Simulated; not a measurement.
# P2C2O: a trial structure relaxed, part 2 of 3

The task: take a trial cell of P2C2O to zero force and stress.

DFT PBE+D3(BJ), scalar-relativistic, plane waves, PAW.

### 4 Rough relaxation on the coarse mesh

input.yaml reads:

```yaml
crystal:
  lattice:
    - [-1.93329982, 2.54429015, 3.73545091]
    - [1.93329982, -2.54429015, 3.73545091]
    - [1.93329982, 2.54429015, -3.73545091]
  atoms:
    - { symbol: P, position: [0.71090166, 0.5, 0.21090166] }
    - { symbol: P, position: [0.28909834, 0.5, 0.78909834] }
    - { symbol: C, position: [0.29728633, 0.79728633, 0.5] }
    - { symbol: C, position: [0.70271367, 0.20271367, 0.5] }
    - { symbol: O, position: [0.0, 0.0, 0.0] }
basis:
  ecutwfc: 420
kpoints:
  mp_grid: { grid: [6, 6, 6] }
hamiltonian:
  xc: pbe
  dispersion: d3bj
scf:
  occupations: { method: gaussian, width: 0.1 }
  lower_state_search: "off"
output:
  forces: true
  stress: true
  eigenvalues: true
relax:
  adjacent_minimum: "off"
  f_tol: 0.04
  max_steps: 70
  cell: { stress_tol: 0.4 }
```

Started as:

```bash
dft run input.yaml --threads 1 --pin off --max-ram 2560MiB --backend cpu --events-out ev --progress --plain --runs-dir out
```

What it wrote:

```text
Warning: RAYON_NUM_THREADS=1 ignored (pool sized by the plan → 1); use --threads N
Engine: dft, aarch64-unknown-linux-gnu
[... 5 set-up lines as earlier in the session ...]
  parameter kappa = 0.804
  parameter beta = 0.06672455060314922
  exchange = pbe_x(kappa = kappa, mu = beta*pi^2/3)
  correlation = pbe_c(beta = beta)
Crystal: 5 atoms, lattice volume = 73.497 Å³
Basis set: ecut = 420 eV, 1451 PW (Γ), exchange–correlation on 72×72×72 points (8 copies of the dense FFT grid, shifted against one another)
Bands: 17, of which v1, the nominal top of the filled ones, is band 12 counted from 1 (11 counted from 0)
[... 2 set-up lines as earlier in the session ...]
k-points: 46 of 216
Non-local potential: P, projectors of the file, l = 0: 2, l = 1: 2, l = 2: 2
Non-local potential: C, projectors of the file, l = 0: 2, l = 1: 2, l = 2: 1
Non-local potential: O, projectors of the file, l = 0: 2, l = 1: 2, l = 2: 1
PAW form: soft (Blöchl's): semilocal exchange-correlation on the pseudo side does not see the compensation charge
PAW one-centre angular grid: P, 110 points (default); XC on 64 Gauss nodes
PAW one-centre angular grid: C, 110 points (default); XC on 64 Gauss nodes
PAW one-centre angular grid: O, 110 points (default); XC on 64 Gauss nodes
Initial density: superposition of atomic densities (neutral atoms: chi_scale 0, normalization atom), corrected by the library's trained network
Initial wavefunctions: pseudopotential atomic-orbital guess
Functional: x = pbe(κ = 0.804, μ = 0.2195149727645171), c = pbe(β = 0.06672455060314922)
SCF iter   1: F=—  HF=-2566.473589 eV  |F-HF|=—  |Δ(HF+E_count)|=         —  Δρ=9.35e-3  dr2=1.01e-1  ethr=1.77e-3  ⟨swp⟩=7.2  Hψ=4785  notcnv=0
preconditioner: auto → Kerker (q_TF=auto, 2.264 Å⁻¹)  [metal: Δε(μ)=0.020 eV  Ē_g=7.455 eV  σ=0.100 eV  W_gap=0.11  n_scr=14 (ndim 8)  ℏωp=21.2 eV  f_vac=0.000  D(μ)=3.36/eV (n_scr^D=28)]
SCF iter   2: F=—  HF=-2566.461792 eV  |F-HF|=—  |Δ(HF+E_count)|=   1.18e-2  Δρ=4.59e-3  dr2=2.53e-2  ethr=4.20e-4  ⟨swp⟩=1.7  Hψ=1237  notcnv=0  defer=1
SCF iter   3: F=—  HF=-2566.457837 eV  |F-HF|=—  |Δ(HF+E_count)|=   3.95e-3  Δρ=3.89e-4  dr2=1.01e-4  ethr=1.05e-4  ⟨swp⟩=2.1  Hψ=1080  notcnv=0  defer=1
SCF iter   4: F=—  HF=-2566.457870 eV  |F-HF|=—  |Δ(HF+E_count)|=   3.27e-5  Δρ=1.00e-4  dr2=7.95e-6  ethr=4.21e-7  ⟨swp⟩=2.6  Hψ=1471  notcnv=0  defer=1
SCF iter   5: F=—  HF=-2566.457874 eV  |F-HF|=—  |Δ(HF+E_count)|=   3.89e-6  Δρ=2.75e-5  dr2=7.33e-7  ethr=3.31e-8  ⟨swp⟩=2.5  Hψ=1345  notcnv=0  defer=1
SCF iter   6: F=-2566.457874 eV  HF=-2566.457874 eV  |F-HF|=3.10e-8  |Δ(HF+E_count)|=   3.13e-7  Δρ=7.76e-6  dr2=5.38e-8  ethr=4.17e-10  ⟨swp⟩=8.8  Hψ=4424  notcnv=0
WARN: dispersion: an atom stands within reach of a switch of its C6 between two reference coordination numbers of its element: through that C6 alone, e_disp changes by 0.025 eV or more while the distances to its neighbours run over a stretch of 0.05 Å that contains this geometry (sites counted from 0 in the run's list of atoms or, in a supercell that it derives, in that cell's: here a list of 5) — site 2 (C): coordination number 1.379 (about 1.09 to 1.67 with every neighbour 0.05 Å farther or nearer), switch near 1.493 between the references 0.987 (weight 0.71) and 1.998 (weight 0.28), e_disp changing by some 0.04 eV; site 3 (C): coordination number 1.379 (about 1.09 to 1.67 with every neighbour 0.05 Å farther or nearer), switch near 1.493 between the references 0.987 (weight 0.71) and 1.998 (weight 0.28), e_disp changing by some 0.04 eV; some 0.07 eV in sum. This is how the published method behaves, and the energy and the forces stay consistent. Where you compare this geometry's total energy with another's, compare their components.e_disp too, and, where the geometries are yours to choose, keep both on one side of the switch, which a site's coordination number tells: a relaxation that ends in reach of it can search the other side under relax.adjacent_minimum: search, except where no move that the cell, the constraints and the symmetry allow carries the atom there
SCF 1 converged in 6 iterations: F = -2566.457874 eV  dr2 = 5.38e-8
relax step   1: F+E_penalty+E_count = -2566.45787407 eV  Δ(F+E_penalty+E_count) = +0.000e0 eV  max|allowed force component| = 1.914e0 eV/Å  Δτ_max = 0.0000 Å  P = -19.777 GPa  Ω = 73.497 Å³  (6 SCF iters, dr2 threshold 1.00e-7 eV, accepted)
Crystal: 5 atoms, lattice volume = 65.417 Å³
Basis set: ecut = 420 eV, 1277 PW (Γ), exchange–correlation on 72×72×72 points (8 copies of the dense FFT grid, shifted against one another)
Initial density: handed on by an earlier stage of this run
Initial wavefunctions: those handed on with the density
iter 1 solved again at ethr=1.49e-3 eV; its pass at ethr=3.10e-3 eV (dr2=3.58e-1 eV) is discarded
SCF iter   1: F=—  HF=-2567.851732 eV  |F-HF|=—  |Δ(HF+E_count)|=         —  Δρ=1.70e-2  dr2=3.57e-1  ethr=1.49e-3  ⟨swp⟩=1.3  Hψ=5969  notcnv=0
preconditioner: auto → Kerker (q_TF=auto, 2.308 Å⁻¹)  [metal: Δε(μ)=0.052 eV  Ē_g=7.964 eV  σ=0.100 eV  W_gap=0.28  n_scr=14 (ndim 8)  ℏωp=22.5 eV  f_vac=0.000  D(μ)=3.13/eV (n_scr^D=28)]
SCF iter   2: F=—  HF=-2567.812404 eV  |F-HF|=—  |Δ(HF+E_count)|=   3.93e-2  Δρ=8.65e-3  dr2=9.63e-2  ethr=1.49e-3  ⟨swp⟩=1.4  Hψ=835  notcnv=0
SCF iter   3: F=—  HF=-2567.797491 eV  |F-HF|=—  |Δ(HF+E_count)|=   1.49e-2  Δρ=9.80e-4  dr2=8.54e-4  ethr=4.01e-4  ⟨swp⟩=2.3  Hψ=1047  notcnv=0
SCF iter   4: F=—  HF=-2567.797387 eV  |F-HF|=—  |Δ(HF+E_count)|=   1.05e-4  Δρ=2.29e-4  dr2=2.55e-5  ethr=3.56e-6  ⟨swp⟩=2.4  Hψ=1335  notcnv=0
SCF iter   5: F=—  HF=-2567.797386 eV  |F-HF|=—  |Δ(HF+E_count)|=   1.12e-7  Δρ=6.44e-5  dr2=2.68e-6  ethr=1.06e-7  ⟨swp⟩=2.0  Hψ=1338  notcnv=0
SCF iter   6: F=-2567.797387 eV  HF=-2567.797387 eV  |F-HF|=1.41e-8  |Δ(HF+E_count)|=   1.01e-6  Δρ=1.36e-5  dr2=1.56e-7  ethr=2.08e-9  ⟨swp⟩=8.2  Hψ=4044  notcnv=0
SCF 2 converged in 6 iterations: F = -2567.797387 eV  dr2 = 1.56e-7
relax step   2: F+E_penalty+E_count = -2567.79738750 eV  Δ(F+E_penalty+E_count) = -1.340e0 eV  max|allowed force component| = 1.803e0 eV/Å  Δτ_max = 0.0484 Å  P = -22.433 GPa  Ω = 65.417 Å³  energy of the carried Pulay correction = +1.530e-2 eV  (6 SCF iters, dr2 threshold 5.00e-7 eV, accepted)
Crystal: 5 atoms, lattice volume = 59.029 Å³
Basis set: ecut = 420 eV, 1161 PW (Γ), exchange–correlation on 72×72×72 points (8 copies of the dense FFT grid, shifted against one another)
iter 1 solved again at ethr=1.28e-3 eV; its pass at ethr=3.10e-3 eV (dr2=3.06e-1 eV) is discarded
SCF iter   1: F=—  HF=-2569.012661 eV  |F-HF|=—  |Δ(HF+E_count)|=         —  Δρ=1.72e-2  dr2=3.04e-1  ethr=1.28e-3  ⟨swp⟩=1.1  Hψ=6116  notcnv=0
preconditioner: auto → Kerker (q_TF=auto, 2.348 Å⁻¹)  [metal: Δε(μ)=0.034 eV  Ē_g=8.606 eV  σ=0.100 eV  W_gap=0.19  n_scr=14 (ndim 8)  ℏωp=23.7 eV  f_vac=0.000  D(μ)=3.22/eV (n_scr^D=28)]
SCF iter   2: F=—  HF=-2568.975863 eV  |F-HF|=—  |Δ(HF+E_count)|=   3.68e-2  Δρ=8.65e-3  dr2=8.17e-2  ethr=1.27e-3  ⟨swp⟩=1.4  Hψ=819  notcnv=0
SCF iter   3: F=—  HF=-2568.962286 eV  |F-HF|=—  |Δ(HF+E_count)|=   1.36e-2  Δρ=1.09e-3  dr2=8.72e-4  ethr=3.40e-4  ⟨swp⟩=2.4  Hψ=1180  notcnv=0
SCF iter   4: F=—  HF=-2568.962233 eV  |F-HF|=—  |Δ(HF+E_count)|=   5.33e-5  Δρ=2.41e-4  dr2=2.79e-5  ethr=3.63e-6  ⟨swp⟩=2.4  Hψ=1335  notcnv=0
SCF iter   5: F=—  HF=-2568.962233 eV  |F-HF|=—  |Δ(HF+E_count)|=   5.05e-7  Δρ=6.81e-5  dr2=2.86e-6  ethr=1.16e-7  ⟨swp⟩=2.0  Hψ=1273  notcnv=0
SCF iter   6: F=-2568.962234 eV  HF=-2568.962234 eV  |F-HF|=1.42e-8  |Δ(HF+E_count)|=   9.72e-7  Δρ=1.31e-5  dr2=1.27e-7  ethr=2.08e-9  ⟨swp⟩=8.0  Hψ=4024  notcnv=0
SCF 3 converged in 6 iterations: F = -2568.962234 eV  dr2 = 1.27e-7
relax step   3: F+E_penalty+E_count = -2568.96223352 eV  Δ(F+E_penalty+E_count) = -1.165e0 eV  max|allowed force component| = 1.616e0 eV/Å  Δτ_max = 0.0342 Å  P = -20.783 GPa  Ω = 59.029 Å³  energy of the carried Pulay correction = +2.872e-2 eV  (6 SCF iters, dr2 threshold 5.00e-7 eV, accepted)
[... from here on, the SCF cycles and remarks between the steps are left out ...]
relax step   4: F+E_penalty+E_count = -2570.06008686 eV  Δ(F+E_penalty+E_count) = -1.098e0 eV  max|allowed force component| = 1.938e0 eV/Å  Δτ_max = 0.0766 Å  P = -12.613 GPa  Ω = 53.478 Å³  energy of the carried Pulay correction = +4.149e-2 eV  (6 SCF iters, dr2 threshold 5.00e-7 eV, accepted)
relax step   5: F+E_penalty+E_count = -2571.21352122 eV  Δ(F+E_penalty+E_count) = -1.153e0 eV  max|allowed force component| = 2.031e0 eV/Å  Δτ_max = 0.1425 Å  P = -3.802 GPa  Ω = 49.308 Å³  energy of the carried Pulay correction = +5.183e-2 eV  (6 SCF iters, dr2 threshold 5.00e-7 eV, accepted)
relax step   6: F+E_penalty+E_count = -2571.45382012 eV  Δ(F+E_penalty+E_count) = -2.403e-1 eV  max|allowed force component| = 2.229e0 eV/Å  Δτ_max = 0.1715 Å  P = +23.785 GPa  Ω = 46.474 Å³  energy of the carried Pulay correction = +5.928e-2 eV  (6 SCF iters, dr2 threshold 5.00e-7 eV, accepted)
relax step   7: F+E_penalty+E_count = -2571.70010165 eV  Δ(F+E_penalty+E_count) = -2.463e-1 eV  max|allowed force component| = 1.065e0 eV/Å  Δτ_max = 0.0805 Å  P = +4.540 GPa  Ω = 48.942 Å³  energy of the carried Pulay correction = +5.278e-2 eV  (6 SCF iters, dr2 threshold 5.00e-7 eV, accepted)
relax step   8: F+E_penalty+E_count = -2571.80622962 eV  Δ(F+E_penalty+E_count) = -1.061e-1 eV  max|allowed force component| = 1.044e-1 eV/Å  Δτ_max = 0.0936 Å  P = -0.003 GPa  Ω = 51.355 Å³  energy of the carried Pulay correction = +4.667e-2 eV  (6 SCF iters, dr2 threshold 5.00e-7 eV, accepted)
relax step   9: F+E_penalty+E_count = -2571.81924033 eV  Δ(F+E_penalty+E_count) = -1.301e-2 eV  max|allowed force component| = 6.590e-2 eV/Å  Δτ_max = 0.0074 Å  P = -0.594 GPa  Ω = 51.632 Å³  energy of the carried Pulay correction = +4.598e-2 eV  (6 SCF iters, dr2 threshold 5.00e-7 eV, accepted)
relax step  10: F+E_penalty+E_count = -2571.82284063 eV  Δ(F+E_penalty+E_count) = -3.600e-3 eV  max|allowed force component| = 2.840e-2 eV/Å  Δτ_max = 0.0201 Å  P = -0.170 GPa  Ω = 51.425 Å³  energy of the carried Pulay correction = +4.650e-2 eV  (6 SCF iters, dr2 threshold 5.00e-7 eV, accepted)
relax step  11: F+E_penalty+E_count = -2571.82361041 eV  Δ(F+E_penalty+E_count) = -7.698e-4 eV  max|allowed force component| = 2.900e-2 eV/Å  Δτ_max = 0.0040 Å  P = -0.126 GPa  Ω = 51.304 Å³  energy of the carried Pulay correction = +4.679e-2 eV  (6 SCF iters, dr2 threshold 5.00e-7 eV, accepted)
relax step  12: F+E_penalty+E_count = -2571.81302815 eV  Δ(F+E_penalty+E_count) = +1.058e-2 eV  max|allowed force component| = 2.912e-2 eV/Å  Δτ_max = 0.0000 Å  P = -0.488 GPa  Ω = 51.304 Å³  stress off target by 7.13e-1 GPa  SCF on the basis re-selected at this cell (its energy is not comparable with the rows above)  (6 SCF iters)
relax step  13: F+E_penalty+E_count = -2571.81415668 eV  Δ(F+E_penalty+E_count) = -1.129e-3 eV  max|allowed force component| = 4.027e-3 eV/Å  Δτ_max = 0.0032 Å  P = -0.068 GPa  Ω = 51.106 Å³  energy of the carried Pulay correction = +5.718e-4 eV  (6 SCF iters, dr2 threshold 5.00e-7 eV, accepted)
iter 1 solved again at ethr=5.06e-7 eV; its pass at ethr=3.10e-3 eV (dr2=1.21e-4 eV) is discarded
SCF iter   1: F=—  HF=-2571.813574 eV  |F-HF|=—  |Δ(HF+E_count)|=         —  Δρ=2.84e-5  dr2=6.54e-8  ethr=5.06e-7  ⟨swp⟩=3.1  Hψ=6905  notcnv=0
eigensolver tolerance schedule: the retry pair's looser diagonalisation over-reported the residual by 1856.09 of it (diagonalisation noise at 0.43 of the residual, at the tolerance the schedule requests for it); recorded, not acted on — ethr = c·dr2/N_el stays at c = 1.0e-1
preconditioner: auto → Kerker (q_TF=auto, 2.405 Å⁻¹)  [metal: Δε(μ)=0.027 eV  Ē_g=10.278 eV  σ=0.100 eV  W_gap=0.15  n_scr=14 (ndim 8)  ℏωp=25.4 eV  f_vac=0.000  D(μ)=1.71/eV (n_scr^D=14)]
SCF iter   2: F=—  HF=-2571.813575 eV  |F-HF|=—  |Δ(HF+E_count)|=   1.13e-6  Δρ=1.45e-5  dr2=1.37e-8  ethr=2.72e-10  ⟨swp⟩=2.4  Hψ=1384  notcnv=0
iter 3 did not close the SCF: its close was put off for the readings that it lacked (scf_convergence_deferred on its scf_iter line)
SCF iter   3: F=-2571.813575 eV  HF=-2571.813575 eV  |F-HF|=2.74e-10  |Δ(HF+E_count)|=   3.90e-8  Δρ=1.65e-6  dr2=4.51e-10  ethr=5.69e-11  ⟨swp⟩=2.0  Hψ=1331  notcnv=0
iter 4 did not close the SCF: its close was put off for the readings that it lacked (scf_convergence_deferred on its scf_iter line)
SCF iter   4: F=-2571.813575 eV  HF=-2571.813575 eV  |F-HF|=4.55e-13  |Δ(HF+E_count)|=  4.92e-10  Δρ=1.91e-7  dr2=7.03e-12  ethr=1.88e-12  ⟨swp⟩=2.8  Hψ=1423  notcnv=0
iter 5 did not close the SCF: its close was put off for the readings that it lacked (scf_convergence_deferred on its scf_iter line)
SCF iter   5: F=-2571.813575 eV  HF=-2571.813575 eV  |F-HF|=0.00e0  |Δ(HF+E_count)|=  2.27e-12  Δρ=4.30e-8  dr2=9.33e-13  ethr=1.00e-12  ⟨swp⟩=1.0  Hψ=782  notcnv=0
iter 6 did not close the SCF: its close was put off for the readings that it lacked (scf_convergence_deferred on its scf_iter line)
SCF iter   6: F=-2571.813575 eV  HF=-2571.813575 eV  |F-HF|=9.09e-13  |Δ(HF+E_count)|=  9.09e-13  Δρ=8.28e-9  dr2=4.58e-14  ethr=1.00e-12  ⟨swp⟩=1.0  Hψ=782  notcnv=0
SCF iter   7: F=-2571.813575 eV  HF=-2571.813575 eV  |F-HF|=4.55e-13  |Δ(HF+E_count)|=  1.36e-12  Δρ=2.27e-9  dr2=2.71e-15  ethr=1.00e-12  ⟨swp⟩=2.0  Hψ=2527  notcnv=0
SCF 14 converged in 7 iterations: F = -2571.813575 eV  dr2 = 2.71e-15
relax step  14: F+E_penalty+E_count = -2571.81357511 eV  Δ(F+E_penalty+E_count) = +5.816e-4 eV  max|allowed force component| = 4.014e-3 eV/Å  Δτ_max = 0.0000 Å  P = -0.085 GPa  Ω = 51.106 Å³  stress off target by 2.48e-1 GPa  SCF on the basis re-selected at this cell (its energy is not comparable with the rows above)  (7 SCF iters)
basis re-selected at this cell: Δ(F+E_penalty+E_count) = +5.816e-4 eV, ΔP = -0.016 GPa vs the last step (what re-selecting the basis moved, of the pressure what is left beyond the Pulay correction that the steps carried, after the strain that the cell walked since its last selection, with what the two solves' SCF thresholds leave and, on support functions, any second-order correction that the steps lacked; it is no measure of the basis error at this ecutwfc). This SCF's stress stands 2.48e-1 GPa from its target on what of the cell is left free (relax.cell.stress_tol is 4.00e-1 GPa) and its largest allowed force component is 4.01e-3 eV/Å (relax.f_tol is 4.00e-2 eV/Å): within both
SCF converged after 7 iterations
Free energy (F): -2571.813575 eV
Harris-Foulkes:  -2571.813575 eV  (|F-HF|=4.55e-13)
Internal energy: -2571.805008 eV  (E = F + TS)
E sigma→0 (E₀):  -2571.809291 eV
Entropy (-TS):   -0.008567 eV (-1.713 meV/atom)
Fermi energy:    9.741040 eV
--- Per-component energies (eV) ---
  E_band       = 55.533912
  E_kinetic    = 484.498017
  E_local      = -585.151303  (includes V_loc(G=0)·N_el)
  E_nonlocal   = 169.695583
  E_hartree    = 189.305286
  E_xc         = -290.878087
  E_vxc        = -332.442206  (∫ρ·V_xc dr)
  E_paw        = -1491.439019  (= ΣΔE_a)
  E_vpaw       = -59.679074  (= ΣTr[D̂ρ^β])
  E_aug_tail   = 0.002322  (compensation charges beyond the density's cutoff)
  E_ewald      = -1046.414530
  E_disp       = -1.423278  (pairwise vdW)
  E_smearing   = -0.008567  (= −TS)
  E_closure    = 0.000000  (closes the sum)
  Σ components = -2571.813575   (vs F -2571.813575, Δ=0.00e0)
--- Forces (eV/Å), atoms counted from 1 ---
  atom   1  P      0.00000000    -0.00401386     0.00000000
  atom   2  P      0.00000000     0.00401386     0.00000000
  atom   3  C      0.00000000     0.00000000    -0.00329174
  atom   4  C      0.00000000     0.00000000     0.00329174
  atom   5  O      0.00000000     0.00000000     0.00000000
  max |Σ_I F_I| component: 0.00e0 eV/Å
--- Stress (GPa, compression-positive) ---
       -0.037066       0.000000       0.000000
        0.000000      -0.247673       0.000000
        0.000000       0.000000       0.030185
  P = ⅓ Tr σ = -0.0849 GPa (-0.849 kbar)
--- Band table (eV; the first three rows and the last of 46) ---
  k-point 0: bands = ["-10.8688", "-4.3786", "-0.7031", "0.5649", "1.7258", "2.4336", "3.0680", "6.6357", "6.7847", "7.0458", "7.5100", "8.0700", "9.9175", "9.9910", "10.0290", "13.7593", "15.1136"]
  k-point 1: bands = ["-10.6016", "-4.8795", "-0.9319", "-0.4582", "2.3126", "3.4465", "4.1426", "4.9984", "5.6045", "6.5865", "7.8256", "9.2424", "9.6780", "10.4186", "12.0483", "12.8721", "14.9859"]
  k-point 2: bands = ["-9.9104", "-5.9719", "-1.3545", "-1.2550", "2.6622", "3.1770", "4.4423", "5.7618", "5.8157", "6.7479", "8.1892", "8.7948", "10.3968", "10.8279", "12.5277", "13.7552", "14.9249"]
  k-point 45: bands = ["-10.2880", "-3.3477", "-3.1409", "-1.9090", "-0.2488", "1.4946", "7.1650", "7.3640", "7.5971", "8.2256", "9.3443", "9.4337", "10.3513", "11.6059", "13.0483", "14.4112", "15.8714"]
--- Relaxed structure (12 steps of the walk, 12 accepted, 2 SCFs on fresh bases) ---
  F+E_penalty+E_count = -2571.81357511 eV   max|allowed force component| = 4.014e-3 eV/Å   (the final SCF, on the basis selected at the relaxed cell)
  cell:  # Å, volume = 51.1060 Å³
    - [-1.7874358187836832, 2.4975367787419445, 2.861999699658029]
    - [1.7874358187836832, -2.4975367787419445, 2.861999699658029]
    - [1.7874358187836832, 2.4975367787419445, -2.861999699658029]
  atoms:
    - { symbol: P, position: [0.7559723103628706, 0.5, 0.2559723103628706] }
    - { symbol: P, position: [0.2440276896371294, 0.5, 0.7440276896371294] }
    - { symbol: C, position: [0.23874059517236487, 0.7387405951723651, 0.5] }
    - { symbol: C, position: [0.7612594048276351, 0.2612594048276351, 0.5] }
    - { symbol: O, position: [-7.430314648581183e-19, -7.43031464858118e-19, 6.354136857678368e-34] }
```

Wall time 1.7 min (1 thread of Arm Neoverse N1, shared host); peak memory 0.37 GiB.

Relaxation path:

```
step  energy from step 1 (eV/cell)  largest force component (eV/Å)  pressure (GPa)  volume (Å³)
   1                        0.0000                          1.9138          -19.78        73.50
   2                       -1.3395                          1.8029          -22.43        65.42
   3                       -2.5044                          1.6164          -20.78        59.03
   4                       -3.6022                          1.9382          -12.61        53.48
   5                       -4.7556                          2.0309           -3.80        49.31
   6                       -4.9959                          2.2291           23.79        46.47
   7                       -5.2422                          1.0647            4.54        48.94
   8                       -5.3484                          0.1044            0.00        51.36
   9                       -5.3614                          0.0659           -0.59        51.63
  10                       -5.3650                          0.0284           -0.17        51.42
  11                       -5.3657                          0.0290           -0.13        51.30
  12                       -5.3552                          0.0291           -0.49        51.30
  13                       -5.3563                          0.0040           -0.07        51.11
  14                       -5.3557                          0.0040           -0.08        51.11
```

Step 1 is the start. Steps 12, 14 each repeat the geometry before them on a plane-wave basis chosen anew, so the energy can jump there without any move.

Lengths and angles in the start's conventional setting:

|  | before | after | change |
| --- | --- | --- | --- |
| a (Å) | 3.867 | 3.575 | -7.5 % |
| b (Å) | 5.089 | 4.995 | -1.8 % |
| c (Å) | 7.471 | 5.724 | -23.4 % |
| volume (Å³/atom) | 14.70 | 10.22 | -30.5 % |
| shortest distance (Å) | 2.146 | 1.831 | -14.7 % |
| space group (0.01 Å) | Immm | Immm | same |

The run keeps the 8 symmetry operations of the start, so it could not have lowered the symmetry.

### 5 Spin check on a coarse mesh

input.yaml reads:

```yaml
crystal:
  lattice:
    - [-1.7874358188, 2.4975367787, 2.8619996997]
    - [1.7874358188, -2.4975367787, 2.8619996997]
    - [1.7874358188, 2.4975367787, -2.8619996997]
  atoms:
    - { symbol: P, position: [0.7559723104, 0.5, 0.2559723104] }
    - { symbol: P, position: [0.2440276896, 0.5, 0.7440276896] }
    - { symbol: C, position: [0.2387405952, 0.7387405952, 0.5], spin: 1.0 }
    - { symbol: C, position: [0.7612594048, 0.2612594048, 0.5], spin: 1.0 }
    - { symbol: O, position: [0.0, 0.0, 0.0], spin: 1.0 }
basis:
  ecutwfc: 420
kpoints:
  mp_grid: { grid: [6, 6, 6] }
hamiltonian:
  xc: pbe
  dispersion: d3bj
scf:
  occupations: { method: gaussian, width: 0.1 }
  lower_state_search: "off"
output:
  forces: true
  stress: true
  eigenvalues: true
  populations: true
magnetization:
  spin_polarized: true
```

Started as:

```bash
dft run input.yaml --threads 1 --pin off --max-ram 2560MiB --backend cpu --events-out ev --progress --plain --runs-dir out
```

What it wrote, cut to the lines that bear on the results:

```text
[...]
SCF converged after 17 iterations
Magnetization: 0.0000 μB (12.0000 up, 12.0000 down)
Absolute magnetization: 0.0000 μB (∫|ρ↑−ρ↓|, with the PAW one-centre terms)
Spin contamination: 0.0000 ħ² per cell (⟨S²⟩ above its minimum at these occupations)
[...]
  k-point 0 ↑: bands = ["-10.8688", "-4.3786", "-0.7031", "0.5649", "1.7258", "2.4336", "3.0680", "6.6357", "6.7847", "7.0458", "7.5100", "8.0700", "9.9175", "9.9910", "10.0290", "13.7593", "15.1136", "15.8224", "16.7915"]
[...]
--- Löwdin populations: 5 sites ---
  site symbol       q [e]    m [muB]
     0      P      3.9626     0.0000
     1      P      3.9626     0.0000
     2      C      4.5562     0.0000
     3      C      4.5562     0.0000
     4      O      6.5680    -0.0000
  spilling = 0.016428 (of n_electrons = 24.000000)
```

Run time: 21 s. Hardware: 1 thread of Arm Neoverse N1, shared host; peak memory 0.35 GiB.

By site:

```tsv
atom	Löwdin electrons
P1	3.96
P2	3.96
C3	4.56
C4	4.56
O5	6.57
```

The Löwdin counts miss 0.39 of the 24 electrons, which the atomic orbitals do not span, so they are no charges.

The same cell is solved with trial moments on C and O. The largest site moment that stays is 0.00 μB and the cell's total 0.00 μB. The workflow keeps spin only above 0.25 μB on a site, so the next run goes without spin.

(Part 2 of 3 ends here.)
